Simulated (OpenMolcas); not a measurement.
# Eu²⁺ among point charges: CASSCF levels and susceptibility

How does a field of 8 point charges split the states of Eu²⁺, and what χT follows?

Method: state-averaged CASSCF, spin-orbit coupling by RASSI with atomic mean-field integrals. Code: OpenMolcas 26.06.

## 1. The system

```
Species                           : Eu²⁺ (europium, Z = 63, 61 electrons)
Basis                             : ANO-RCC-VDZP [7s6p4d2f1g], 68 functions
Scalar Hamiltonian                : DKH2, point nucleus
Inactive shells                   : 1s 2s 2p 3s 3p 3d 4s 4p 4d 5s 5p
Active space                      : 7 electrons in 7 orbitals (4f)
Some configurations of this space : 4f⁷
Orbitals                          : optimised for the highest spin of each parity, averaged over all roots
```

The outer shells:

4f7
```
4f [↑ ][↑ ][↑ ][↑ ][↑ ][↑ ][↑ ]
```

The ion sits among 8 point charges of -0.5 e arranged as a hexagonal bipyramid (D6h), 2.78 Å from the ion, with the axial distance 3.141 Å.

The work runs as a chain of OpenMolcas steps in one folder; each step below is one input file. Labels, J, g values, rates, χT and fits are worked out afterwards by a script from the matrices that RASSI stores. The input lists half of the charges; inversion (Group=XYZ) makes the rest.

## 2. Basis and integrals

Contents of a.inp:

```
&GATEWAY
Coord
1

Eu 0.0 0.0 0.0
Basis=ANO-RCC-VDZP
Group=XYZ
NoMove
AngMom=0.0 0.0 0.0
AMFI
XField
4 Angstrom 0
2.780000 0.000000 0.000000 -0.500000
1.390000 2.407551 0.000000 -0.500000
1.390000 -2.407551 0.000000 -0.500000
0.000000 0.000000 3.141400 -0.500000
&SEWARD
```

Started as:

```
> OMP_NUM_THREADS=1 MOLCAS_MEM=2252 MOLCAS_PROJECT=a pymolcas a.inp > a.log
```

What it wrote:

```text
Basis set label: EU.ANO-RCC...7S6P4D2F1G.

      Electronic valence basis set:
      ------------------
      Associated Effective Charge  63.000000 au
      Associated Actual Charge     63.000000 au
      Nuclear Model: Point charge

      Shell  nPrim  nBasis  Cartesian Spherical Contaminant
         s      25       7        X
         p      22       6        X
         d      15       4                 X
         f      11       2                 X
         g       4       1                 X
                  Relativistic Douglas-Kroll-Hess integrals:
                    - DKH order of Hamiltonian: 2
                    - DKH order of Properties : 0
                  Atomic mean-field integrals
```

## 3. Reference wave functions, octets of odd parity, 1 root

Contents of a.inp:

```
&RASSCF
FileOrb=start.orb
Symmetry=2
Spin=8
nActEl=7 0 0
Inactive=15 12
Ras2=0 7
CIRoot=1 1 1
SDav=1
CIMx=300
Iter=120 100
PrWF=0.3
OrbListing=Nothing
MaxOrb=0
>>> COPY $Project.JobIph JOB001
```

Started as:

```
> OMP_NUM_THREADS=1 MOLCAS_MEM=2252 MOLCAS_PROJECT=a pymolcas a.inp > a.log
```

start.orb holds the contracted functions of the basis, ordered by shell, or the orbitals of the step before.

What it wrote, shortened:

```text
[...]
      Number of active orbitals                  7
[...]
      Spin quantum number                      3.5
[...]
      Active orbitals                            0   7
[...]
      Number of CSFs                             1
      Number of root(s) required                 1
[...]
      Convergence after  9 iterations
[...]
      Natural orbitals and occupation numbers for root  1
      sym 2:   1.000000   1.000000   1.000000   1.000000   1.000000   1.000000   1.000000
::    RASSCF root number  1 Total energy: -10835.85037905
```

## 4. CASSCF: sextets of odd parity, 48 roots

Contents of a.inp:

```
&RASSCF
FileOrb=start.orb
Symmetry=2
Spin=6
nActEl=7 0 0
Inactive=15 12
Ras2=0 7
CIRoot=48 48 1
SDav=48
CIMx=300
Iter=120 100
PrWF=0.3
OrbListing=Nothing
MaxOrb=0
CIOnly
>>> COPY $Project.JobIph JOB002
```

What it wrote, shortened:

```text
[...]
      Number of active orbitals                  7
[...]
      Spin quantum number                      2.5
[...]
      Active orbitals                            0   7
[...]
      Number of CSFs                            48
      Number of root(s) required                48
[...]
      Natural orbitals and occupation numbers for root  1
      sym 2:   0.990824   1.003461   1.000501   1.008914   1.008224   0.999760   0.988315
      Natural orbitals and occupation numbers for root  2
      sym 2:   0.991166   1.001091   1.007743   1.009351   1.001172   1.001693   0.987784
      Natural orbitals and occupation numbers for root  3
      sym 2:   1.014369   1.000000   1.000000   1.000000   1.000000   1.000000   0.985631
::    RASSCF root number  1 Total energy: -10835.68094022
::    RASSCF root number  2 Total energy: -10835.68094022
::    RASSCF root number  3 Total energy: -10835.68070740
[...]
::    RASSCF root number 27 Total energy: -10835.57622377
::    RASSCF root number 28 Total energy: -10835.57616042
::    RASSCF root number 29 Total energy: -10835.57616042
::    RASSCF root number 30 Total energy: -10835.57597897
```

CIOnly: the orbitals of an earlier block are kept, and only the CI is solved.

## 5. State interaction with spin-orbit coupling

Contents of a.inp:

```
&RASSI
NrOfJobIphs=2 1 21
1
1 2 3 4 5 6 7 8 9 10 11 12 13 14 15 16 17 18 19 20 21
IphNames
JOB001
JOB002
EJob
SpinOrbit
DIPRint=1.0
SOCoupling=1000.0
Subsets=2
Property=9
'ANGMOM' 1 'ANGMOM' 2 'ANGMOM' 3 'MLTPL  1' 1 'MLTPL  1' 2 'MLTPL  1' 3
'AMFI' 1 'AMFI' 2 'AMFI' 3
SOProperty=3
'ANGMOM' 1 'ANGMOM' 2 'ANGMOM' 3
```

What it wrote, shortened:

```text
SPIN-FREE ENERGIES:
  (Shifted by EMIN (a.u.) =     -10835.8503790479)
 SF State       Relative EMIN(au)   Rel lowest level(eV)    D:o, cm**(-1)      L_eff
     1             0.0000000000        0.0000000000              0.0000         0.0
     2             0.1694388299        4.6106654445          37187.5247         1.0
     3             0.1694388299        4.6106654445          37187.5247         1.0
     4             0.1696716477        4.6170007393          37238.6223         1.0
     5             0.1812251254        4.9313868836          39774.3176         6.0
     6             0.1812302561        4.9315264990          39775.4437         6.0
     7             0.1812302561        4.9315264990          39775.4437         6.0
     8             0.1812469388        4.9319804584          39779.1051         6.0
     9             0.1812469388        4.9319804584          39779.1051         6.0
    10             0.1812793134        4.9328614145          39786.2105         6.0
[...]
Eigenvalues of complex Hamiltonian:
   -----------------------------------
  (Shifted by EMIN (a.u.) =     -10835.8503790479)
 SO State       Relative EMIN(au)   Rel lowest level(eV)    D:o, cm**(-1)     J-value
     1            -0.0028807295        0.0000000000              0.0000         3.5
     2            -0.0028807295        0.0000000000              0.0000         3.5
     3            -0.0028796703        0.0000288244              0.2325         3.2
     4            -0.0028796703        0.0000288244              0.2325         3.2
     5            -0.0028775523        0.0000864583              0.6973         2.6
     6            -0.0028775523        0.0000864583              0.6973         2.6
     7            -0.0028743766        0.0001728710              1.3943         1.4
     8            -0.0028743766        0.0001728710              1.3943         1.4
     9             0.1656963574        4.5872162241          36998.3940         2.5
    10             0.1656963574        4.5872162241          36998.3940         2.5
    11             0.1657963826        4.5899380497          37020.3470         2.1
[...]
```

These steps took 59 s in all on 1 thread of Intel Xeon Platinum 8488C (Sapphire Rapids), shared host.

States without spin-orbit coupling:

| state | degeneracy | E (cm-1) | free-ion L (%) |
| --- | --- | --- | --- |
| octet | 1 | 0 | S (100) |
| sextet | 2 | 37188 | P (100) |
| sextet | 1 | 37239 | P (100) |
| sextet | 1 | 39774 | I (100) |
| sextet | 2 | 39775 | I (100) |
| sextet | 2 | 39779 | I (100) |
| sextet | 2 | 39786 | I (100) |
| sextet | 2 | 39799 | I (100) |
| sextet | 2 | 39822 | I (100) |
| sextet | 2 | 39865 | I (100) |
| sextet | 2 | 44613 | D (100) |
| sextet | 2 | 44699 | D (100) |
| sextet | 1 | 44735 | D (100) |

With spin-orbit coupling:

```tsv
E (cm-1)	Degeneracy	2S+1	J	abs mJ (%)	g
0.0	2	8	3.50	1/2 (100)	2.00 7.99 7.99
0.2	2	8	3.50	3/2 (100)	0.00 0.00 5.99
0.7	2	8	3.50	5/2 (100)	0.00 0.00 9.99
1.4	2	8	3.50	7/2 (100)	0.00 0.00 13.98
36998	2	6	2.50	1/2 (100)	2.10 5.64 5.64
37020	2	6	2.47	3/2 (100)	0.00 0.00 6.19
37105	2	6	2.50	5/2 (100)	0.00 0.00 9.38
37408	2	6	1.70	3/2 (100)	0.00 0.00 6.41
37433	2	6	2.00	1/2 (100)	2.00 5.15 5.15
37560	2	6	3.21	1/2 (100)	1.85 6.47 6.47
37566	2	6	3.41	3/2 (100)	0.00 0.00 5.26
37599	2	6	3.50	5/2 (100)	0.00 0.00 8.49
37661	2	6	3.50	7/2 (100)	0.00 0.00 11.95
40399	2	6	5.69	1/2 (100)	0.03 0.03 5.99
40400	2	6	6.23	1/2 (100)	0.04 0.04 3.77
40401	2	6	5.74	3/2 (100)	0.00 0.00 7.88
40403	2	6	4.96	1/2 (100)	1.26 1.26 3.17
40403	2	6	7.01	3/2 (100)	0.00 0.00 0.52
40404	2	6	4.87	1/2 (100)	1.80 1.81 1.81
40406	2	6	6.70	1/2 (100)	1.06 8.30 8.30
40406	2	6	5.86	3/2 (100)	0.00 0.00 5.61
40406	2	6	6.15	5/2 (100)	0.00 0.00 9.89
40409	2	6	8.27	1/2 (100)	1.35 11.26 11.26
40409	2	6	7.64	5/2 (100)	0.94 0.94 3.12
```

Principal g values are given for doublets only; a zero marks a field direction without first-order Zeeman splitting.

Powder χT (cm³ K/mol): 7.83 at 2 K, 7.85 at 5 K, 7.86 at 10 K, 7.86 at 20 K, 7.86 at 50 K, 7.86 at 100 K, 7.86 at 150 K, 7.86 at 200 K, 7.86 at 250 K, 7.86 at 300 K.

Stevens parameters of the J = 7/2 multiplet, 1 cm⁻¹ wide (cm⁻¹): B20 = 3.873e-02.

Orbitals of the lowest block (energies include the constant potential of the surroundings):

| shell | space | energy (hartree) | mean occupation | ⟨r²⟩ (bohr²) |
| --- | --- | --- | --- | --- |
| 1s | inactive | -1789.3853 | 2.000 | 0.000645 |
| 2s | inactive | -298.0702 | 2.000 | 0.0106 |
| 2p | inactive | -265.8967 | 6.000 | 0.00853 |
| 3s | inactive | -67.1894 | 2.000 | 0.0706 |
| 3p | inactive | -56.9027 | 6.000 | 0.0707 |
| 3d | inactive | -42.8758 | 10.000 | 0.0598 |
| 4s | inactive | -13.9268 | 2.000 | 0.363 |
| 4p | inactive | -10.4355 | 6.000 | 0.409 |
| 4d | inactive | -5.3996 | 10.000 | 0.502 |
| 4f | RAS2 |  | 7.000 | 1.02 |
| 5s | inactive | -1.7440 | 2.000 | 2.25 |
| 5p | inactive | -0.8204 | 6.000 | 3.06 |

## 6. Summary of results

| quantity | value |
| --- | --- |
| method | CASSCF |
| spin-free ground state | octet, 1-fold in its orbital part |
| lowest level | 2-fold, g = 2.00, 7.99, 7.99 |
| next level | 0.2 cm⁻¹ |
| χT at 300 K | 7.86 cm³ K/mol |
| effective moment at 300 K | 7.93 μB |

What this shows: The spin-free ground state (octet) comes to 100 % from free-ion S terms and keeps the highest spin of the shell. The sextets rest on orbitals optimised for another spin in at least one step, which raises them against the optimised states. Not all states of the active space went into the spin-orbit step. Terms of lower spin are left out of the spin-orbit mixing, so the small splitting that they give the half-filled shell's ground term is missing or unsound. High states of lower spin are left out of the spin-orbit mixing, and CASSCF puts spin-flip levels too high. This is an electrostatic model: the charges have no orbitals.
